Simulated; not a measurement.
# BGeCl (singlet): one geometry, many settings at a displaced geometry (v2)

Aim: run BGeCl (singlet) at one geometry under a spread of methods and options, and see what each costs and gives.

Computed with an electronic-structure code, Gaussian basis. Level: the settings change from run to run.

20 further runs of the same task are left out: 9 that didn't finish, 11 set aside as unsound or not needed. Runs told in other sessions of the task aren't counted.

## Step 1: The geometry

The geometry is a PBE0/def2-TZVP stationary point (not a proven minimum) with its atoms shifted at random (size 0.100 Å). No spin-orbit coupling is included. The filled d shell of Ge may be among the frozen orbitals whatever the setting's name suggests.

3 atoms, charge 0, spin multiplicity 1.

Atoms are counted from 1 here; the program's logs count them from 0.

Bond lengths: B1–Ge2 2.284 Å, B1–Cl3 2.063 Å, Ge2–Cl3 2.265 Å. Angles: Ge2–B1–Cl3 62.6°, B1–Ge2–Cl3 53.9°, B1–Cl3–Ge2 63.5°.

Geometry (Å):

```
B     0.1270   -1.6215   -0.6856
Ge   -0.0378    0.0978    0.8083
Cl    0.0388    0.2941   -1.4471
```

## Step 2: HF/STO-3G

The input, in.yaml:

```yaml
crystal:
  periodic: [false, false, false]
  atoms:
    - {symbol: B, position_ang: [0.127038, -1.621538, -0.685572]}
    - {symbol: Ge, position_ang: [-0.037836, 0.097785, 0.808332]}
    - {symbol: Cl, position_ang: [0.038784, 0.294117, -1.447143]}
basis:
  gaussian: {orbitals: STO-3G, fitting: {mean_field: def2-universal-jkfit}}
magnetization: {spin_polarized: true, initial_magnetization: 0}
hamiltonian: {xc: hf, pseudopotentials: {relativity: none}}
accuracy: high
output: {forces: true, orbitals: {seedname: orbitals}}
```

The run is started by

```
$ dft run in.yaml --threads 1 --pin off --events-out ev --progress --plain --max-ram 2393MiB
```

What it wrote:

```text
Functional definition: HF
  name "HF"
  cite "Fock, Z. Phys. 61, 126 (1930) doi:10.1007/BF01340294"
  parent pbe
  exchange = exact_x
  correlation = 0
469 factors; integrals over basis functions are off by at most 1.6e-2 eV
mean field evaluation 1: about -68858.2353 eV, gradient 5.2e0 eV
mean field evaluation 2: about -68858.5835 eV, gradient 1.1e0 eV
mean field evaluation 4: about -68858.6106 eV, gradient 1.3e-1 eV
mean field evaluation 8: about -68858.7852 eV, gradient 1.0e0 eV
mean field evaluation 16: about -68859.2598 eV, gradient 1.0e-8 eV
mean field evaluation 32: about -68858.7595 eV, gradient 3.7e0 eV
mean field evaluation 64: about -68859.2562 eV, gradient 5.5e-1 eV
mean field evaluation 96: about -68855.9719 eV, gradient 7.2e-1 eV
mean field evaluation 128: about -68858.6112 eV, gradient 9.5e-6 eV
mean field evaluation 160: about -68857.9356 eV, gradient 8.0e0 eV
mean field -68859.30764740 eV, -2530.5328815269 hartree, gradient 9.6e-9 eV, S^2 1.040202; 10 other end points of the search recorded, 0 dependent functions left out
the calculation of the forces begins
reference -68859.30764740 eV, -2530.5328815269 hartree; 27, 27 occupied and 5, 5 virtual orbitals, 469 factors
Total energy: -68859.30764740 eV, -2530.5328815269 hartree
Atom 0 at     0.127038    -1.621538    -0.685572 Å, force    -0.176906     1.726863     1.787905 eV/Å
Atom 1 at    -0.037836     0.097785     0.808332 Å, force     0.120155    -2.126050     0.280724 eV/Å
Atom 2 at     0.038784     0.294117    -1.447143 Å, force     0.056751     0.399187    -2.068628 eV/Å
Dipole moment:     0.010226    -0.261676     0.150522 e Å
```

It took 3.6 s on 1 thread of Arm Neoverse V1, shared host.

From the report: ⟨S²⟩ of the determinant 1.040 (pure singlet: 0.00). The determinant of HF (⟨S²⟩ 1.04) is far from a pure spin state, so its energy mixes those of several spin states; that is harmless only where they are near-degenerate.

## Step 3: HF/6-31G

The input, in.yaml:

```yaml
crystal:
  periodic: [false, false, false]
  atoms:
    - {symbol: B, position_ang: [0.127038, -1.621538, -0.685572]}
    - {symbol: Ge, position_ang: [-0.037836, 0.097785, 0.808332]}
    - {symbol: Cl, position_ang: [0.038784, 0.294117, -1.447143]}
basis:
  gaussian: {orbitals: 6-31G}
magnetization: {spin_polarized: true, initial_magnetization: 0}
hamiltonian: {xc: hf}
output: {orbitals: {seedname: orbitals}}
```

Launched as before.

What it wrote, shortened:

```text
Functional definition: HF
  name "HF"
  cite "Fock, Z. Phys. 61, 126 (1930) doi:10.1007/BF01340294"
  parent pbe
[...]
516 factors; integrals over basis functions are off by at most 4.7e-4 eV
[...]
mean field -69635.14216692 eV, -2559.0442742398 hartree, gradient 2.2e-5 eV, S^2 1.038717; 8 other end points of the search recorded, 0 dependent functions left out
reference -69635.14216692 eV, -2559.0442742398 hartree; 27, 27 occupied and 24, 24 virtual orbitals, 516 factors
Total energy: -69635.14216692 eV, -2559.0442742398 hartree
```

Wall time 5.5 s (1 thread of Arm Neoverse V1, shared host).

From the report: ⟨S²⟩ of the determinant 1.039 (pure singlet: 0.00). The determinant of HF (⟨S²⟩ 1.04) is far from a pure spin state, so its energy mixes those of several spin states; that is harmless only where they are near-degenerate.

## Step 4: BCCD(T) on RHF/def2-SVPD

The input, in.yaml:

```yaml
crystal:
  periodic: [false, false, false]
  atoms:
    - {symbol: B, position_ang: [0.127038, -1.621538, -0.685572]}
    - {symbol: Ge, position_ang: [-0.037836, 0.097785, 0.808332]}
    - {symbol: Cl, position_ang: [0.038784, 0.294117, -1.447143]}
basis:
  gaussian: {orbitals: def2-SVPD}
magnetization: {spin_polarized: false}
correlation: {method: bccd_t, electrons: outside_noble_gas}
scf: {omitted_lower_state_checks: [cluster_reference]}
output: {forces: true}
```

Same command.

What it wrote, shortened:

```text
Functional definition: HF
  name "HF"
  cite "Fock, Z. Phys. 61, 126 (1930) doi:10.1007/BF01340294"
  parent pbe
[...]
810 factors; integrals over basis functions are off by at most 7.3e-4 eV
[...]
mean field -69633.72399410 eV, -2558.9921573498 hartree, gradient 1.5e-6 eV, S^2 0.000000; 6 other end points of the search recorded, 0 dependent functions left out; unrestricted orbitals would lower it
20 core orbitals not correlated: weight in the atoms' cores, before any rotation towards them, 0.999 or more for the frozen orbitals, at most 0.001 for the correlated occupied ones
reference -69633.72399410 eV, -2558.9921573498 hartree; 7, 7 occupied and 58, 58 virtual orbitals, 810 factors
second order -7.81728692 eV of doubles, -0.00000000 eV of singles
cycle   1  -8.44574645 eV  change   -6.3e-1 eV  update   1.0e-1
[...]
cycle  17  -8.86871111 eV  change   -3.2e-7 eV  update   6.3e-7
perturbative correction -0.43637419 eV, -0.0160364556 hartree
[...]
Total energy: -69643.02907940 eV, -2559.3341129272 hartree
Atom 0 at     0.127038    -1.621538    -0.685572 Å, force     0.020559    -0.435357     0.160303 eV/Å
Atom 1 at    -0.037836     0.097785     0.808332 Å, force    -0.025648    -0.053155     0.735303 eV/Å
Atom 2 at     0.038784     0.294117    -1.447143 Å, force     0.005089     0.488512    -0.895606 eV/Å
Dipole moment:    -0.039744     0.386583     0.403845 e Å
Checks for a lower state left out: cluster_reference
```

Wall time 17 s (1 thread of Arm Neoverse V1, shared host); peak memory 0.35 GiB.

From the report: correlation -9.3051 eV; largest double amplitude 0.06.

## Step 5: CCSD/cc-pVDZ

The input, in.yaml:

```yaml
crystal:
  periodic: [false, false, false]
  atoms:
    - {symbol: B, position_ang: [0.127038, -1.621538, -0.685572]}
    - {symbol: Ge, position_ang: [-0.037836, 0.097785, 0.808332]}
    - {symbol: Cl, position_ang: [0.038784, 0.294117, -1.447143]}
basis:
  gaussian: {orbitals: cc-pVDZ, fitting: {mean_field: def2-universal-jkfit}}
magnetization: {spin_polarized: false}
hamiltonian: {xc: {name: B3LYP}}
correlation: {method: ccsd, electrons: valence}
output: {forces: true}
```

Launched as before.

What it wrote, shortened:

```text
Functional definition: B3LYP
  name "B3LYP"
  cite "Stephens, Devlin, Chabalowski & Frisch, J. Phys. Chem. 98, 11623 (1994) doi:10.1021/j100096a001"
  cite "Becke, Phys. Rev. A 38, 3098 (1988) doi:10.1103/PhysRevA.38.3098"
  cite "Lee, Yang & Parr, Phys. Rev. B 37, 785 (1988) doi:10.1103/PhysRevB.37.785"
  cite "Vosko, Wilk & Nusair, Can. J. Phys. 58, 1200 (1980) doi:10.1139/p80-159"
[...]
469 factors; integrals over basis functions are off by at most 3.0e-2 eV
[...]
mean field -69714.46968415 eV, -2561.9595067278 hartree, gradient 8.5e-6 eV, S^2 0.000000; 6 other end points of the search recorded, 0 dependent functions left out; unrestricted orbitals would lower it
[...]
unrestricted determinant -69645.12500630 eV, -2559.4111368204 hartree, S^2 1.0840
15 core orbitals not correlated: weight in the atoms' cores, before any rotation towards them, 1.000 or more for the frozen orbitals, at most 0.000 for the correlated occupied ones
reference -69643.97657697 eV, -2559.3689328207 hartree; 12, 12 occupied and 32, 32 virtual orbitals, 469 factors
second order -8.44905655 eV of doubles, -0.43777864 eV of singles
cycle   1  -9.01633433 eV  change   -1.4e-1 eV  update   1.1e-1
[...]
cycle  18  -9.48637117 eV  change   -5.7e-8 eV  update   1.3e-7
[...]
Total energy: -69653.46294813 eV, -2559.7175505310 hartree
Atom 0 at     0.127038    -1.621538    -0.685572 Å, force     0.027144    -0.539795     0.156755 eV/Å
Atom 1 at    -0.037836     0.097785     0.808332 Å, force    -0.020214     0.005099     0.505801 eV/Å
Atom 2 at     0.038784     0.294117    -1.447143 Å, force    -0.006930     0.534696    -0.662555 eV/Å
Dipole moment:    -0.038770     0.372442     0.401250 e Å
```

Wall time 12 s (1 thread of Arm Neoverse V1, shared host).

From the report: correlation -9.4864 eV; T1 0.012; largest double amplitude 0.07. The orbitals are Kohn-Sham ones, so correlation energy and T1 don't compare with those on Hartree-Fock orbitals.

## Step 6: MP2 on UHF/cc-pVDZ

The input, in.yaml:

```yaml
crystal:
  periodic: [false, false, false]
  atoms:
    - {symbol: B, position_ang: [0.127038, -1.621538, -0.685572]}
    - {symbol: Ge, position_ang: [-0.037836, 0.097785, 0.808332]}
    - {symbol: Cl, position_ang: [0.038784, 0.294117, -1.447143]}
basis:
  gaussian: {orbitals: cc-pVDZ}
magnetization: {spin_polarized: true, initial_magnetization: 0}
correlation: {method: mp2, electrons: outside_noble_gas}
accuracy: high
```

Same command.

What it wrote, shortened:

```text
Functional definition: HF
  name "HF"
  cite "Fock, Z. Phys. 61, 126 (1930) doi:10.1007/BF01340294"
  parent pbe
[...]
1270 factors; integrals over basis functions are off by at most 4.4e-9 eV
[...]
mean field -69645.23642292 eV, -2559.4152313055 hartree, gradient 3.3e-8 eV, S^2 1.067873; 15 other end points of the search recorded, 0 dependent functions left out
20 core orbitals not correlated: weight in the atoms' cores, before any rotation towards them, 0.999 or more for the frozen orbitals, at most 0.001 for the correlated occupied ones
reference -69645.23642292 eV, -2559.4152313055 hartree; 7, 7 occupied and 32, 32 virtual orbitals, 1270 factors
second order -6.80793674 eV of doubles, -0.00000000 eV of singles
Total energy: -69652.04435966 eV, -2559.6654183660 hartree
```

It took 14 s on 1 thread of Arm Neoverse V1, shared host.

From the report: ⟨S²⟩ of the determinant 1.068 (pure singlet: 0.00). The determinant of MP2 (⟨S²⟩ 1.07) is far from a pure spin state, so its energy mixes those of several spin states; that is harmless only where they are near-degenerate.

## Step 7: BCCD(T) on RHF/6-31G

The input, in.yaml:

```yaml
crystal:
  periodic: [false, false, false]
  atoms:
    - {symbol: B, position_ang: [0.127038, -1.621538, -0.685572]}
    - {symbol: Ge, position_ang: [-0.037836, 0.097785, 0.808332]}
    - {symbol: Cl, position_ang: [0.038784, 0.294117, -1.447143]}
basis:
  gaussian: {orbitals: 6-31G}
magnetization: {spin_polarized: false}
correlation: {method: bccd_t, electrons: valence, diis_vectors: 2}
```

The command is unchanged.

What it wrote, shortened:

```text
Functional definition: HF
  name "HF"
  cite "Fock, Z. Phys. 61, 126 (1930) doi:10.1007/BF01340294"
  parent pbe
[...]
516 factors; integrals over basis functions are off by at most 4.7e-4 eV
[...]
mean field -69634.39146817 eV, -2559.0166865696 hartree, gradient 6.8e-6 eV, S^2 0.000000; 9 other end points of the search recorded, 0 dependent functions left out; unrestricted orbitals would lower it
determinant -69634.39146817 eV, -2559.0166865696 hartree, with singles and doubles -69642.70259748 eV, -2559.3221149379 hartree
determinant -69632.60191969 eV, -2558.9509218758 hartree, with singles and doubles -69641.65272163 eV, -2559.2835327121 hartree
15 core orbitals not correlated: weight in the atoms' cores, before any rotation towards them, 1.000 or more for the frozen orbitals, at most 0.000 for the correlated occupied ones
reference -69634.39146817 eV, -2559.0166865696 hartree; 12, 12 occupied and 24, 24 virtual orbitals, 516 factors
second order -7.74459712 eV of doubles, -0.00000000 eV of singles
cycle   1  -8.28198541 eV  change    2.9e-2 eV  update   1.4e-2
[...]
cycle  13  -8.27482531 eV  change   -3.7e-6 eV  update   1.6e-5
perturbative correction -0.25432673 eV, -0.0093463350 hartree
Total energy: -69642.92062022 eV, -2559.3301271258 hartree
```

Wall time 4.3 s (1 thread of Arm Neoverse V1, shared host).

From the report: correlation -8.5292 eV; largest double amplitude 0.08.

## Step 8: HF/6-31G*

Changes to in.yaml since step 7:

```diff
@@ -7,4 +7,5 @@
 basis:
-  gaussian: {orbitals: 6-31G}
+  gaussian: {orbitals: "6-31G*"}
 magnetization: {spin_polarized: false}
-correlation: {method: bccd_t, electrons: valence, diis_vectors: 2}
+hamiltonian: {xc: hf}
+output: {orbitals: {seedname: orbitals}}
```

Same command.

What it wrote:

```text
Functional definition: HF
  name "HF"
  cite "Fock, Z. Phys. 61, 126 (1930) doi:10.1007/BF01340294"
  parent pbe
  exchange = exact_x
  correlation = 0
614 factors; integrals over basis functions are off by at most 8.8e-4 eV
mean field evaluation 1: about -69636.2872 eV, gradient 9.4e0 eV
mean field evaluation 2: about -69636.3181 eV, gradient 9.5e0 eV
mean field evaluation 4: about -69636.7810 eV, gradient 1.6e0 eV
mean field evaluation 8: about -69636.8097 eV, gradient 2.6e-3 eV
mean field evaluation 16: about -69636.0859 eV, gradient 4.5e0 eV
mean field evaluation 32: about -69634.9478 eV, gradient 6.6e-1 eV
mean field evaluation 64: about -69636.6770 eV, gradient 3.8e0 eV
mean field -69636.80967371 eV, -2559.1055539839 hartree, gradient 1.7e-5 eV, S^2 0.000000; 0 other end points of the search recorded, 0 dependent functions left out
reference -69636.80967371 eV, -2559.1055539839 hartree; 27, 27 occupied and 42, 42 virtual orbitals, 614 factors
Total energy: -69636.80967371 eV, -2559.1055539839 hartree
```

Run time: 1.5 s. Hardware: 1 thread of Arm Neoverse V1, shared host.

## Step 9: MP2 on RHF/aug-cc-pVDZ

Changes to in.yaml since step 8:

```diff
@@ -7,5 +7,4 @@
 basis:
-  gaussian: {orbitals: "6-31G*"}
+  gaussian: {orbitals: aug-cc-pVDZ}
 magnetization: {spin_polarized: false}
-hamiltonian: {xc: hf}
-output: {orbitals: {seedname: orbitals}}
+correlation: {method: mp2, electrons: outside_noble_gas}
```

The command is unchanged.

What it wrote, shortened:

```text
Functional definition: HF
  name "HF"
  cite "Fock, Z. Phys. 61, 126 (1930) doi:10.1007/BF01340294"
  parent pbe
[...]
906 factors; integrals over basis functions are off by at most 5.2e-4 eV
[...]
mean field -69644.79943060 eV, -2559.3991721340 hartree, gradient 1.4e-6 eV, S^2 0.000000; 9 other end points of the search recorded, 0 dependent functions left out; unrestricted orbitals would lower it
20 core orbitals not correlated: weight in the atoms' cores, before any rotation towards them, 0.999 or more for the frozen orbitals, at most 0.001 for the correlated occupied ones
reference -69644.79943060 eV, -2559.3991721340 hartree; 7, 7 occupied and 59, 59 virtual orbitals, 906 factors
second order -7.86453202 eV of doubles, -0.00000000 eV of singles
Total energy: -69652.66396262 eV, -2559.6881883550 hartree
```

Wall time 8 s (1 thread of Arm Neoverse V1, shared host).

## Step 10: CCSD on RHF/6-31G

Changes to in.yaml since step 9:

```diff
@@ -7,4 +7,5 @@
 basis:
-  gaussian: {orbitals: aug-cc-pVDZ}
+  gaussian: {orbitals: 6-31G}
 magnetization: {spin_polarized: false}
-correlation: {method: mp2, electrons: outside_noble_gas}
+correlation: {method: ccsd, electrons: outside_noble_gas}
+scf: {omitted_lower_state_checks: [cluster_reference]}
```

Same command.

What it wrote, shortened:

```text
Functional definition: HF
  name "HF"
  cite "Fock, Z. Phys. 61, 126 (1930) doi:10.1007/BF01340294"
  parent pbe
[...]
516 factors; integrals over basis functions are off by at most 4.7e-4 eV
[...]
mean field -69634.39146817 eV, -2559.0166865696 hartree, gradient 6.8e-6 eV, S^2 0.000000; 9 other end points of the search recorded, 0 dependent functions left out; unrestricted orbitals would lower it
20 core orbitals not correlated: weight in the atoms' cores, before any rotation towards them, 0.998 or more for the frozen orbitals, at most 0.001 for the correlated occupied ones
reference -69634.39146817 eV, -2559.0166865696 hartree; 7, 7 occupied and 24, 24 virtual orbitals, 516 factors
second order -3.45261955 eV of doubles, -0.00000000 eV of singles
cycle   1  -3.94565766 eV  change   -4.9e-1 eV  update   1.1e-1
[...]
cycle  14  -4.38835228 eV  change    1.2e-5 eV  update   7.1e-6
Total energy: -69638.77982046 eV, -2559.1779555415 hartree
Checks for a lower state left out: cluster_reference
```

Wall time 2.6 s (1 thread of Arm Neoverse V1, shared host).

From the report: correlation -4.3884 eV; T1 0.024; largest double amplitude 0.07.

## Step 11: All runs side by side

| level | correlated | functions | energy (eV) | time |
| --- | --- | --- | --- | --- |
| HF/STO-3G |  | 32 | -68859.3076 | 3.6 s |
| HF/6-31G |  | 51 | -69635.1422 | 5.5 s |
| BCCD(T) on RHF/def2-SVPD | outside noble gas | 85 | -69643.0291 | 17 s |
| CCSD/cc-pVDZ (on B3LYP orbitals) | valence | 59 | -69653.4629 | 12 s |
| MP2 on UHF/cc-pVDZ | outside noble gas | 59 | -69652.0444 | 14 s |
| BCCD(T) on RHF/6-31G | valence | 51 | -69642.9206 | 4.3 s |
| HF/6-31G* |  | 69 | -69636.8097 | 1.5 s |
| MP2 on RHF/aug-cc-pVDZ | outside noble gas | 86 | -69652.6640 | 8 s |
| CCSD on RHF/6-31G | outside noble gas | 51 | -69638.7798 | 2.6 s |

## Step 12: Outcome

| quantity | value |
| --- | --- |
| runs | 9 |
| quickest | HF/6-31G*, 1.5 s |
| slowest | BCCD(T) on RHF/def2-SVPD, 17 s |

In words: Total energies in different bases, with other cores or another treatment of relativity can't be set against each other. «valence» and «outside noble gas» are the program's key words; the logs give how many orbitals each freezes, and for Ga to Kr the 3d shell needn't follow the word's plain sense. BCCD(T) on RHF/def2-SVPD took 11 times as long as HF/6-31G*; the jobs differ in more than the method.
